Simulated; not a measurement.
**YBe13: checks on the settings of a gradient run**

Program: an electronic-structure code. Level of theory: DFT, PBE, plane-wave PAW, default files, scalar-relativistic, as far as a step names no other. These are calculated values, not measurements.

## Step 1: The starting structure

Symmetry: Fm-3c, No. 226, cubic system. Conventional cell: a = 10.209 Å, b = 10.209 Å, c = 10.209 Å, α = 90.00°, β = 90.00°, γ = 90.00°. Around Y (site symmetry 432) lie 24 Be at 3.00 Å. Around Be (site symmetry m-3) lie 12 Be at 2.14 Å. Around Be (site symmetry m) lie 10 Be at 2.14 to 2.32 Å.

As a file:

```cif
data_structure
_symmetry_space_group_name_H-M 'Fm-3c'
_symmetry_Int_Tables_number 226
_cell_length_a 10.2091
_cell_length_b 10.2091
_cell_length_c 10.2091
_cell_angle_alpha 90.000
_cell_angle_beta 90.000
_cell_angle_gamma 90.000
_cell_volume 1064.04
loop_
_atom_site_label
_atom_site_type_symbol
_atom_site_symmetry_multiplicity
_atom_site_Wyckoff_symbol
_atom_site_fract_x
_atom_site_fract_y
_atom_site_fract_z
_atom_site_occupancy
Y1 Y 8 a 0.75000 0.25000 0.75000 1
Be1 Be 8 b 0.50000 0.00000 0.00000 1
Be2 Be 96 i 0.88644 0.00000 0.67615 1
```

The earlier run gave: no gap on the mesh, largest force 0.030 eV/Å, pressure -0.9 GPa.

Site by site (atoms counted from 1):

```tsv
site	atoms	first shell	V_zz (10²¹ V/m²)	η	C_Q (MHz)
Y	1, 2	24 Be at 3.00 Å	0.00	–	–
Be3	3, 4	12 Be at 2.14 Å	0.00	–	0 (⁹Be)
Be5	5, 6, 7, 8, …	10 Be at 2.14–2.32 Å	0.14	0.64	0.184 (⁹Be)
```

Conventions: |V_zz| ≥ |V_yy| ≥ |V_xx|, η = (V_xx − V_yy)/V_zz, C_Q = eQV_zz/h. Q values from Pyykkö, Mol. Phys. 116, 1328 (2018). A dash under C_Q marks elements without a common quadrupolar isotope.

## Step 2: A check on settings: scf.occupations.method = gaussian, scf.occupations.width = 0.15

File input.yaml:

```yaml
crystal:
  lattice:
    - [0.0, 5.10453791, 5.10453791]
    - [5.10453791, 0.0, 5.10453791]
    - [5.10453791, 5.10453791, 0.0]
  atoms:
    - { symbol: "Y", position: [0.75, 0.75, 0.75] }
    - { symbol: "Y", position: [0.25, 0.25, 0.25] }
    - { symbol: Be, position: [0.0, 0.0, 0.0] }
    - { symbol: Be, position: [0.5, 0.5, 0.5] }
    - { symbol: Be, position: [0.28971148, 0.06258985, 0.71028852] }
    - { symbol: Be, position: [0.71028852, 0.93741015, 0.28971148] }
    - { symbol: Be, position: [0.06258985, 0.28971148, 0.93741015] }
    - { symbol: Be, position: [0.93741015, 0.71028852, 0.06258985] }
    - { symbol: Be, position: [0.78971148, 0.43741015, 0.21028852] }
    - { symbol: Be, position: [0.21028852, 0.56258985, 0.78971148] }
    - { symbol: Be, position: [0.43741015, 0.78971148, 0.56258985] }
    - { symbol: Be, position: [0.56258985, 0.21028852, 0.43741015] }
    - { symbol: Be, position: [0.71028852, 0.28971148, 0.06258985] }
    - { symbol: Be, position: [0.28971148, 0.71028852, 0.93741015] }
    - { symbol: Be, position: [0.93741015, 0.06258985, 0.28971148] }
    - { symbol: Be, position: [0.06258985, 0.93741015, 0.71028852] }
    - { symbol: Be, position: [0.21028852, 0.78971148, 0.43741015] }
    - { symbol: Be, position: [0.78971148, 0.21028852, 0.56258985] }
    - { symbol: Be, position: [0.56258985, 0.43741015, 0.78971148] }
    - { symbol: Be, position: [0.43741015, 0.56258985, 0.21028852] }
    - { symbol: Be, position: [0.06258985, 0.71028852, 0.28971148] }
    - { symbol: Be, position: [0.93741015, 0.28971148, 0.71028852] }
    - { symbol: Be, position: [0.28971148, 0.93741015, 0.06258985] }
    - { symbol: Be, position: [0.71028852, 0.06258985, 0.93741015] }
    - { symbol: Be, position: [0.43741015, 0.21028852, 0.78971148] }
    - { symbol: Be, position: [0.56258985, 0.78971148, 0.21028852] }
    - { symbol: Be, position: [0.78971148, 0.56258985, 0.43741015] }
    - { symbol: Be, position: [0.21028852, 0.43741015, 0.56258985] }
kpoints:
  mp_grid: { grid: [5, 5, 5] }
scf:
  occupations: { method: gaussian, width: 0.15 }
hamiltonian:
  xc: pbe
  pseudopotentials: { kind: paw }
output:
  forces: true
  stress: true
  populations: true
  efg: { quadrupole_moments_barn: { Be: 0.05288 }, contact_densities: true }
```

Run with:

```sh
$ dft run input.yaml --threads 1 --pin off --max-ram 2560MiB --backend cpu --events-out ev --progress --plain --runs-dir out
```

What time and memory should one allow on 1 thread of Arm Neoverse V1, shared host?

About 21 s, with a peak of 0.6 GiB.
